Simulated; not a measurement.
# GaAsH (doublet): PBE, r2SCAN, PBE0, B3LYP, wB97M-V, B2PLYP, RPA-PBE over vertical spin and charge gaps, cc-pVDZ

How well do these functionals follow the top wave-function level for GaAsH (doublet) over vertical spin and charge gaps?

The runs use an electronic-structure code, Gaussian basis; cc-pVDZ, all electrons in the functionals, frozen cores in the correlation of double hybrids and RPA.

To be run: PBE, r2SCAN, PBE0, B3LYP, wB97M-V, B2PLYP, RPA-PBE, at charge 0, doublet; charge 0, quartet; charge 1, singlet; charge 1, triplet.

13 further runs of the same task are left out: 8 for a known fault of the program, 5 set aside as unsound or not needed.

### 1 The geometry

The geometry is a PBE0/def2-TZVP stationary point (not a proven minimum). No spin-orbit coupling is included. The filled d shell of Ga, As may be among the frozen orbitals whatever the setting's name suggests; the logs give the count.

3 atoms, charge 0, spin multiplicity 2.

Atoms are counted from 1 here; the program's logs count them from 0.

Bond lengths: Ga1–As2 2.222 Å, Ga1–H3 1.556 Å. Angles: As2–Ga1–H3 180.0°.

No dispersion term is added; wB97M-V holds VV10 nonlocal correlation. B3LYP takes the VWN-RPA correlation.

The geometry shown and the zero of energy belong to the point charge 0, doublet. The yardstick, UCCSDTQ, and other wave-function levels (R restricted, U unrestricted, valence and pair active spaces) come from earlier runs.

### 2 PBE, charge 0, doublet

Contents of in.yaml:

```yaml
crystal:
  periodic: [false, false, false]
  atoms:
    - {symbol: Ga, position_ang: [0.000000, 0.000000, 0.222200]}
    - {symbol: As, position_ang: [0.000000, 0.000000, -2.000200]}
    - {symbol: H, position_ang: [0.000000, 0.000000, 1.778000]}
basis:
  gaussian: {orbitals: cc-pVDZ}
magnetization: {spin_polarized: true, initial_magnetization: 1}
hamiltonian: {xc: {name: PBE}}
output: {orbitals: {seedname: orbitals}}
```

Command:

```sh
$ dft run in.yaml --threads 1 --pin off --events-out ev --progress --plain --max-ram 4096MiB --backend cpu
```

Log, shortened:

```text
Functional definition: PBE
  name "PBE"
  cite "Perdew, Burke & Ernzerhof, Phys. Rev. Lett. 77, 3865 (1996) doi:10.1103/PhysRevLett.77.3865"
  parent pbe
[...]
692 factors; integrals over basis functions are off by at most 1.0e-3 eV
[...]
mean field -113215.76291591 eV, -4160.6025467595 hartree, gradient 2.1e-5 eV, S^2 0.753877; 1 other end points of the search recorded, 0 dependent functions left out
reference -113215.76294629 eV, -4160.6025478759 hartree; 33, 32 occupied and 26, 27 virtual orbitals, 692 factors
Total energy: -113215.76294629 eV, -4160.6025478759 hartree
```

It took 2.5 s on 1 thread of AMD EPYC 7R13, shared host.

From the report: ⟨S²⟩ of the determinant 0.754 (pure doublet: 0.75).

### 3 PBE, charge 0, quartet

Edit in.yaml of step 2 so:

```diff
@@ -8,3 +8,3 @@
   gaussian: {orbitals: cc-pVDZ}
-magnetization: {spin_polarized: true, initial_magnetization: 1}
+magnetization: {spin_polarized: true, initial_magnetization: 3}
 hamiltonian: {xc: {name: PBE}}
```

Launched as before.

Log, shortened:

```text
Functional definition: PBE
  name "PBE"
  cite "Perdew, Burke & Ernzerhof, Phys. Rev. Lett. 77, 3865 (1996) doi:10.1103/PhysRevLett.77.3865"
  parent pbe
[...]
692 factors; integrals over basis functions are off by at most 1.0e-3 eV
[...]
mean field -113213.31086215 eV, -4160.5124354459 hartree, gradient 2.2e-5 eV, S^2 3.756237; 12 other end points of the search recorded, 0 dependent functions left out
reference -113213.31089444 eV, -4160.5124366325 hartree; 34, 31 occupied and 25, 28 virtual orbitals, 692 factors
Total energy: -113213.31089444 eV, -4160.5124366325 hartree
```

Wall time 9.5 s (1 thread of AMD EPYC 7R13, shared host).

From the report: ⟨S²⟩ of the determinant 3.756 (pure quartet: 3.75).

From charge 0, doublet: +2.452 eV.

### 4 PBE, charge 1, singlet

Edit in.yaml of step 3 so:

```diff
@@ -8,3 +8,4 @@
   gaussian: {orbitals: cc-pVDZ}
-magnetization: {spin_polarized: true, initial_magnetization: 3}
+total_charge: 1
+magnetization: {spin_polarized: true, initial_magnetization: 0}
 hamiltonian: {xc: {name: PBE}}
```

Same command.

Log, shortened:

```text
Functional definition: PBE
  name "PBE"
  cite "Perdew, Burke & Ernzerhof, Phys. Rev. Lett. 77, 3865 (1996) doi:10.1103/PhysRevLett.77.3865"
  parent pbe
[...]
692 factors; integrals over basis functions are off by at most 1.0e-3 eV
[...]
mean field -113207.69857397 eV, -4160.3061876594 hartree, gradient 6.0e-5 eV, S^2 1.003691; 8 other end points of the search recorded, 0 dependent functions left out
reference -113207.69860791 eV, -4160.3061889067 hartree; 32, 32 occupied and 27, 27 virtual orbitals, 692 factors
Total energy: -113207.69860791 eV, -4160.3061889067 hartree
```

Wall time 8.5 s (1 thread of AMD EPYC 7R13, shared host).

From the report: ⟨S²⟩ of the determinant 1.004 (pure singlet: 0.00). The determinant is far from a pure spin state, so its energy mixes those of several spin states (harmless only where they are near-degenerate, as at dissociation).

From charge 0, doublet: +8.064 eV.

### 5 PBE, charge 1, triplet

Edit in.yaml of step 4 so:

```diff
@@ -9,3 +9,3 @@
 total_charge: 1
-magnetization: {spin_polarized: true, initial_magnetization: 0}
+magnetization: {spin_polarized: true, initial_magnetization: 2}
 hamiltonian: {xc: {name: PBE}}
```

Launched as before.

Log, shortened:

```text
Functional definition: PBE
  name "PBE"
  cite "Perdew, Burke & Ernzerhof, Phys. Rev. Lett. 77, 3865 (1996) doi:10.1103/PhysRevLett.77.3865"
  parent pbe
[...]
692 factors; integrals over basis functions are off by at most 1.0e-3 eV
[...]
mean field -113208.01157971 eV, -4160.3176904082 hartree, gradient 1.1e-5 eV, S^2 2.003462; 0 other end points of the search recorded, 0 dependent functions left out
reference -113208.01161559 eV, -4160.3176917267 hartree; 33, 31 occupied and 26, 28 virtual orbitals, 692 factors
Total energy: -113208.01161559 eV, -4160.3176917267 hartree
```

Wall time 1.9 s (1 thread of AMD EPYC 7R13, shared host).

From the report: ⟨S²⟩ of the determinant 2.003 (pure triplet: 2.00).

From charge 0, doublet: +7.751 eV.

### 6 r2SCAN, charge 0, doublet

Contents of in.yaml:

```yaml
crystal:
  periodic: [false, false, false]
  atoms:
    - {symbol: Ga, position_ang: [0.000000, 0.000000, 0.222200]}
    - {symbol: As, position_ang: [0.000000, 0.000000, -2.000200]}
    - {symbol: H, position_ang: [0.000000, 0.000000, 1.778000]}
basis:
  gaussian: {orbitals: cc-pVDZ}
magnetization: {spin_polarized: true, initial_magnetization: 1}
hamiltonian: {xc: {name: r2SCAN}}
output: {forces: true}
```

Same command.

Log:

```text
Functional definition: r2SCAN
  name "r2SCAN"
  cite "Furness, Kaplan, Ning, Perdew & Sun, J. Phys. Chem. Lett. 11, 8208 (2020) doi:10.1021/acs.jpclett.0c02405"
  cite "Furness, Kaplan, Ning, Perdew & Sun, J. Phys. Chem. Lett. 11, 9248 (2020) doi:10.1021/acs.jpclett.0c03077"
  parent r2scan
  parameter k0 = 0.174
  parameter k1 = 0.065
  parameter a1 = 4.9479
  exchange = r2scan_x(k0 = k0, k1 = k1, a1 = a1)
  correlation = r2scan_c
692 factors; integrals over basis functions are off by at most 1.0e-3 eV
mean field evaluation 1: about -113231.2141 eV, gradient 1.1e1 eV
mean field evaluation 2: about -113225.5625 eV, gradient 2.7e1 eV
mean field evaluation 4: about -113232.1794 eV, gradient 1.1e0 eV
mean field evaluation 8: about -113232.1875 eV, gradient 2.7e-2 eV
mean field evaluation 16: about -113232.1876 eV, gradient 4.3e-5 eV
mean field evaluation 32: about -113232.1876 eV, gradient 4.3e-5 eV
mean field -113232.18760922 eV, -4161.2061431053 hartree, gradient 4.3e-5 eV, S^2 0.758647; 3 other end points of the search recorded, 0 dependent functions left out
the calculation of the forces begins
reference -113232.18762089 eV, -4161.2061435342 hartree; 33, 32 occupied and 26, 27 virtual orbitals, 692 factors
Total energy: -113232.18762089 eV, -4161.2061435342 hartree
Atom 0 at     0.000000     0.000000     0.222200 Å, force    -0.000000    -0.000000     0.084007 eV/Å
Atom 1 at     0.000000     0.000000    -2.000200 Å, force     0.000000     0.000000    -0.064895 eV/Å
Atom 2 at     0.000000     0.000000     1.778000 Å, force     0.000000    -0.000000    -0.019112 eV/Å
Dipole moment:    -0.000000    -0.000000     0.429486 e Å
```

Wall time 7.5 s (1 thread of AMD EPYC 7R13, shared host).

From the report: ⟨S²⟩ of the determinant 0.759 (pure doublet: 0.75).

### 7 r2SCAN, charge 0, quartet

Edit in.yaml of step 6 so:

```diff
@@ -8,3 +8,3 @@
   gaussian: {orbitals: cc-pVDZ}
-magnetization: {spin_polarized: true, initial_magnetization: 1}
+magnetization: {spin_polarized: true, initial_magnetization: 3}
 hamiltonian: {xc: {name: r2SCAN}}
```

Launched as before.

Log:

```text
Functional definition: r2SCAN
  name "r2SCAN"
  cite "Furness, Kaplan, Ning, Perdew & Sun, J. Phys. Chem. Lett. 11, 8208 (2020) doi:10.1021/acs.jpclett.0c02405"
  cite "Furness, Kaplan, Ning, Perdew & Sun, J. Phys. Chem. Lett. 11, 9248 (2020) doi:10.1021/acs.jpclett.0c03077"
  parent r2scan
  parameter k0 = 0.174
  parameter k1 = 0.065
  parameter a1 = 4.9479
  exchange = r2scan_x(k0 = k0, k1 = k1, a1 = a1)
  correlation = r2scan_c
692 factors; integrals over basis functions are off by at most 1.0e-3 eV
mean field evaluation 1: about -113229.3903 eV, gradient 7.6e0 eV
mean field evaluation 2: about -113229.5786 eV, gradient 5.5e0 eV
mean field evaluation 4: about -113229.8840 eV, gradient 6.1e-1 eV
mean field evaluation 8: about -113229.8812 eV, gradient 1.3e-2 eV
mean field evaluation 16: about -113229.8129 eV, gradient 2.2e0 eV
mean field evaluation 32: about -113229.0730 eV, gradient 6.5e-1 eV
mean field -113229.88118070 eV, -4161.1213834206 hartree, gradient 3.7e-5 eV, S^2 3.764550; 7 other end points of the search recorded, 0 dependent functions left out
the calculation of the forces begins
reference -113229.88119288 eV, -4161.1213838684 hartree; 34, 31 occupied and 25, 28 virtual orbitals, 692 factors
Total energy: -113229.88119288 eV, -4161.1213838684 hartree
Atom 0 at     0.000000     0.000000     0.222200 Å, force    -0.000000    -0.000000     3.361402 eV/Å
Atom 1 at     0.000000     0.000000    -2.000200 Å, force     0.000000    -0.000000    -3.036856 eV/Å
Atom 2 at     0.000000     0.000000     1.778000 Å, force     0.000000     0.000000    -0.324546 eV/Å
Dipole moment:     0.000000    -0.000000    -0.184557 e Å
```

Run time: 10 s. Hardware: 1 thread of AMD EPYC 7R13, shared host.

From the report: ⟨S²⟩ of the determinant 3.765 (pure quartet: 3.75).

From charge 0, doublet: +2.306 eV.

### 8 r2SCAN, charge 1, singlet

Edit in.yaml of step 7 so:

```diff
@@ -8,3 +8,4 @@
   gaussian: {orbitals: cc-pVDZ}
-magnetization: {spin_polarized: true, initial_magnetization: 3}
+total_charge: 1
+magnetization: {spin_polarized: true, initial_magnetization: 0}
 hamiltonian: {xc: {name: r2SCAN}}
```

The command is unchanged.

Log:

```text
Functional definition: r2SCAN
  name "r2SCAN"
  cite "Furness, Kaplan, Ning, Perdew & Sun, J. Phys. Chem. Lett. 11, 8208 (2020) doi:10.1021/acs.jpclett.0c02405"
  cite "Furness, Kaplan, Ning, Perdew & Sun, J. Phys. Chem. Lett. 11, 9248 (2020) doi:10.1021/acs.jpclett.0c03077"
  parent r2scan
  parameter k0 = 0.174
  parameter k1 = 0.065
  parameter a1 = 4.9479
  exchange = r2scan_x(k0 = k0, k1 = k1, a1 = a1)
  correlation = r2scan_c
692 factors; integrals over basis functions are off by at most 1.0e-3 eV
mean field evaluation 1: about -113222.1231 eV, gradient 1.1e1 eV
mean field evaluation 2: about -113221.5268 eV, gradient 1.4e1 eV
mean field evaluation 4: about -113222.9816 eV, gradient 2.2e0 eV
mean field evaluation 8: about -113222.9504 eV, gradient 2.8e0 eV
mean field evaluation 16: about -113224.1377 eV, gradient 7.4e-3 eV
mean field evaluation 32: about -113222.1231 eV, gradient 1.1e1 eV
mean field evaluation 64: about -113223.0183 eV, gradient 8.6e-5 eV
mean field -113224.13639370 eV, -4160.9102663923 hartree, gradient 2.4e-5 eV, S^2 1.008161; 7 other end points of the search recorded, 0 dependent functions left out
the calculation of the forces begins
reference -113224.13640597 eV, -4160.9102668433 hartree; 32, 32 occupied and 27, 27 virtual orbitals, 692 factors
Total energy: -113224.13640597 eV, -4160.9102668433 hartree
Atom 0 at     0.000000     0.000000     0.222200 Å, force    -0.000000     0.000000     2.379012 eV/Å
Atom 1 at     0.000000     0.000000    -2.000200 Å, force     0.000000    -0.000000    -2.111097 eV/Å
Atom 2 at     0.000000     0.000000     1.778000 Å, force     0.000000    -0.000000    -0.267916 eV/Å
Dipole moment:    -0.000000    -0.000000     0.407221 e Å
```

Wall time 21 s (1 thread of AMD EPYC 7R13, shared host).

From the report: ⟨S²⟩ of the determinant 1.008 (pure singlet: 0.00). The determinant is far from a pure spin state, so its energy mixes those of several spin states (harmless only where they are near-degenerate, as at dissociation).

From charge 0, doublet: +8.051 eV.

### 9 r2SCAN, charge 1, triplet

Edit in.yaml of step 8 so:

```diff
@@ -9,3 +9,3 @@
 total_charge: 1
-magnetization: {spin_polarized: true, initial_magnetization: 0}
+magnetization: {spin_polarized: true, initial_magnetization: 2}
 hamiltonian: {xc: {name: r2SCAN}}
```

Launched as before.

Log:

```text
Functional definition: r2SCAN
  name "r2SCAN"
  cite "Furness, Kaplan, Ning, Perdew & Sun, J. Phys. Chem. Lett. 11, 8208 (2020) doi:10.1021/acs.jpclett.0c02405"
  cite "Furness, Kaplan, Ning, Perdew & Sun, J. Phys. Chem. Lett. 11, 9248 (2020) doi:10.1021/acs.jpclett.0c03077"
  parent r2scan
  parameter k0 = 0.174
  parameter k1 = 0.065
  parameter a1 = 4.9479
  exchange = r2scan_x(k0 = k0, k1 = k1, a1 = a1)
  correlation = r2scan_c
692 factors; integrals over basis functions are off by at most 1.0e-3 eV
mean field evaluation 1: about -113223.6101 eV, gradient 1.0e1 eV
mean field evaluation 2: about -113223.4153 eV, gradient 1.2e1 eV
mean field evaluation 4: about -113224.4244 eV, gradient 5.0e-1 eV
mean field evaluation 8: about -113224.4223 eV, gradient 8.8e-3 eV
mean field evaluation 16: about -113224.4223 eV, gradient 3.1e-5 eV
mean field -113224.42229664 eV, -4160.9207731317 hartree, gradient 3.1e-5 eV, S^2 2.006438; 0 other end points of the search recorded, 0 dependent functions left out
the calculation of the forces begins
reference -113224.42230928 eV, -4160.9207735961 hartree; 33, 31 occupied and 26, 28 virtual orbitals, 692 factors
Total energy: -113224.42230928 eV, -4160.9207735961 hartree
Atom 0 at     0.000000     0.000000     0.222200 Å, force    -0.000000    -0.000000     2.380384 eV/Å
Atom 1 at     0.000000     0.000000    -2.000200 Å, force     0.000000     0.000000    -2.126456 eV/Å
Atom 2 at     0.000000     0.000000     1.778000 Å, force     0.000000    -0.000000    -0.253927 eV/Å
Dipole moment:    -0.000000    -0.000000     0.434503 e Å
```

Run time: 4.6 s. Hardware: 1 thread of AMD EPYC 7R13, shared host.

From the report: ⟨S²⟩ of the determinant 2.006 (pure triplet: 2.00).

From charge 0, doublet: +7.765 eV.

### 10 PBE0, charge 0, doublet

Edit in.yaml of step 9 so:

```diff
@@ -8,5 +8,4 @@
   gaussian: {orbitals: cc-pVDZ}
-total_charge: 1
-magnetization: {spin_polarized: true, initial_magnetization: 2}
-hamiltonian: {xc: {name: r2SCAN}}
-output: {forces: true}
+magnetization: {spin_polarized: true, initial_magnetization: 1}
+hamiltonian: {xc: {name: PBE0}}
+output: {forces: true, orbitals: {seedname: orbitals}}
```

Same command.

Log:

```text
Functional definition: PBE0
  name "PBE0"
  cite "Adamo & Barone, J. Chem. Phys. 110, 6158 (1999) doi:10.1063/1.478522"
  cite "Perdew, Burke & Ernzerhof, Phys. Rev. Lett. 77, 3865 (1996) doi:10.1103/PhysRevLett.77.3865"
  parent pbe
  parameter a = 0.25
  parameter kappa = 0.804
  parameter beta = 0.06672455060314922
  exchange = (1 - a)*pbe_x(kappa = kappa, mu = beta*pi^2/3) + a*exact_x
  correlation = pbe_c(beta = beta)
692 factors; integrals over basis functions are off by at most 1.0e-3 eV
mean field evaluation 1: about -113217.8010 eV, gradient 9.4e0 eV
mean field evaluation 2: about -113215.9082 eV, gradient 1.7e1 eV
mean field evaluation 4: about -113218.5469 eV, gradient 4.5e-1 eV
mean field evaluation 8: about -113218.5580 eV, gradient 3.0e-2 eV
mean field evaluation 16: about -113218.5581 eV, gradient 6.7e-4 eV
mean field -113218.55806196 eV, -4160.7052664822 hartree, gradient 5.2e-5 eV, S^2 0.755829; 2 other end points of the search recorded, 0 dependent functions left out
the calculation of the forces begins
reference -113218.55808466 eV, -4160.7052673162 hartree; 33, 32 occupied and 26, 27 virtual orbitals, 692 factors
Total energy: -113218.55808466 eV, -4160.7052673162 hartree
Atom 0 at     0.000000     0.000000     0.222200 Å, force    -0.000000     0.000000     0.059405 eV/Å
Atom 1 at     0.000000     0.000000    -2.000200 Å, force     0.000000    -0.000000    -0.124291 eV/Å
Atom 2 at     0.000000     0.000000     1.778000 Å, force     0.000000    -0.000000     0.064886 eV/Å
Dipole moment:    -0.000000    -0.000000     0.454221 e Å
```

Run time: 4.1 s. Hardware: 1 thread of AMD EPYC 7R13, shared host.

From the report: ⟨S²⟩ of the determinant 0.756 (pure doublet: 0.75).

### 11 PBE0, charge 0, quartet

Edit in.yaml of step 10 so:

```diff
@@ -8,3 +8,3 @@
   gaussian: {orbitals: cc-pVDZ}
-magnetization: {spin_polarized: true, initial_magnetization: 1}
+magnetization: {spin_polarized: true, initial_magnetization: 3}
 hamiltonian: {xc: {name: PBE0}}
```

Launched as before.

Log:

```text
Functional definition: PBE0
  name "PBE0"
  cite "Adamo & Barone, J. Chem. Phys. 110, 6158 (1999) doi:10.1063/1.478522"
  cite "Perdew, Burke & Ernzerhof, Phys. Rev. Lett. 77, 3865 (1996) doi:10.1103/PhysRevLett.77.3865"
  parent pbe
  parameter a = 0.25
  parameter kappa = 0.804
  parameter beta = 0.06672455060314922
  exchange = (1 - a)*pbe_x(kappa = kappa, mu = beta*pi^2/3) + a*exact_x
  correlation = pbe_c(beta = beta)
692 factors; integrals over basis functions are off by at most 1.0e-3 eV
mean field evaluation 1: about -113214.9209 eV, gradient 7.3e0 eV
mean field evaluation 2: about -113215.3140 eV, gradient 3.3e0 eV
mean field evaluation 4: about -113215.4014 eV, gradient 5.2e-1 eV
mean field evaluation 8: about -113215.4142 eV, gradient 2.8e-2 eV
mean field evaluation 16: about -113215.4142 eV, gradient 1.9e-5 eV
mean field evaluation 32: about -113215.4142 eV, gradient 3.3e-3 eV
mean field evaluation 64: about -113216.1318 eV, gradient 1.1e0 eV
mean field -113216.24489893 eV, -4160.6202593086 hartree, gradient 1.3e-5 eV, S^2 3.759495; 6 other end points of the search recorded, 0 dependent functions left out
the calculation of the forces begins
reference -113216.24492311 eV, -4160.6202601971 hartree; 34, 31 occupied and 25, 28 virtual orbitals, 692 factors
Total energy: -113216.24492311 eV, -4160.6202601971 hartree
Atom 0 at     0.000000     0.000000     0.222200 Å, force    -0.000000     0.000000     3.347232 eV/Å
Atom 1 at     0.000000     0.000000    -2.000200 Å, force     0.000000    -0.000000    -3.096493 eV/Å
Atom 2 at     0.000000     0.000000     1.778000 Å, force     0.000000    -0.000000    -0.250739 eV/Å
Dipole moment:     0.000000    -0.000000    -0.184873 e Å
```

Wall time 10 s (1 thread of AMD EPYC 7R13, shared host).

From the report: ⟨S²⟩ of the determinant 3.759 (pure quartet: 3.75).

From charge 0, doublet: +2.313 eV.

### 12 PBE0, charge 1, singlet

Edit in.yaml of step 11 so:

```diff
@@ -8,3 +8,4 @@
   gaussian: {orbitals: cc-pVDZ}
-magnetization: {spin_polarized: true, initial_magnetization: 3}
+total_charge: 1
+magnetization: {spin_polarized: true, initial_magnetization: 0}
 hamiltonian: {xc: {name: PBE0}}
```

Same command.

Log:

```text
Functional definition: PBE0
  name "PBE0"
  cite "Adamo & Barone, J. Chem. Phys. 110, 6158 (1999) doi:10.1063/1.478522"
  cite "Perdew, Burke & Ernzerhof, Phys. Rev. Lett. 77, 3865 (1996) doi:10.1103/PhysRevLett.77.3865"
  parent pbe
  parameter a = 0.25
  parameter kappa = 0.804
  parameter beta = 0.06672455060314922
  exchange = (1 - a)*pbe_x(kappa = kappa, mu = beta*pi^2/3) + a*exact_x
  correlation = pbe_c(beta = beta)
692 factors; integrals over basis functions are off by at most 1.0e-3 eV
mean field evaluation 1: about -113208.9741 eV, gradient 9.1e0 eV
mean field evaluation 2: about -113208.9438 eV, gradient 9.4e0 eV
mean field evaluation 4: about -113209.6106 eV, gradient 2.5e-1 eV
mean field evaluation 8: about -113209.6181 eV, gradient 9.5e-3 eV
mean field evaluation 16: about -113209.7773 eV, gradient 1.0e0 eV
mean field evaluation 32: about -113210.3704 eV, gradient 1.1e0 eV
mean field evaluation 64: about -113210.5622 eV, gradient 2.5e-5 eV
mean field -113210.56223457 eV, -4160.4114252452 hartree, gradient 2.5e-5 eV, S^2 1.005727; 5 other end points of the search recorded, 0 dependent functions left out
the calculation of the forces begins
reference -113210.56225986 eV, -4160.4114261745 hartree; 32, 32 occupied and 27, 27 virtual orbitals, 692 factors
Total energy: -113210.56225986 eV, -4160.4114261745 hartree
Atom 0 at     0.000000     0.000000     0.222200 Å, force    -0.000000     0.000000     2.399585 eV/Å
Atom 1 at     0.000000     0.000000    -2.000200 Å, force     0.000000    -0.000000    -2.212518 eV/Å
Atom 2 at     0.000000     0.000000     1.778000 Å, force     0.000000    -0.000000    -0.187068 eV/Å
Dipole moment:    -0.000000    -0.000000     0.419582 e Å
```

Wall time 9 s (1 thread of AMD EPYC 7R13, shared host).

From the report: ⟨S²⟩ of the determinant 1.006 (pure singlet: 0.00). The determinant is far from a pure spin state, so its energy mixes those of several spin states (harmless only where they are near-degenerate, as at dissociation).

From charge 0, doublet: +7.996 eV.

(Part 1 of 3 ends here.)
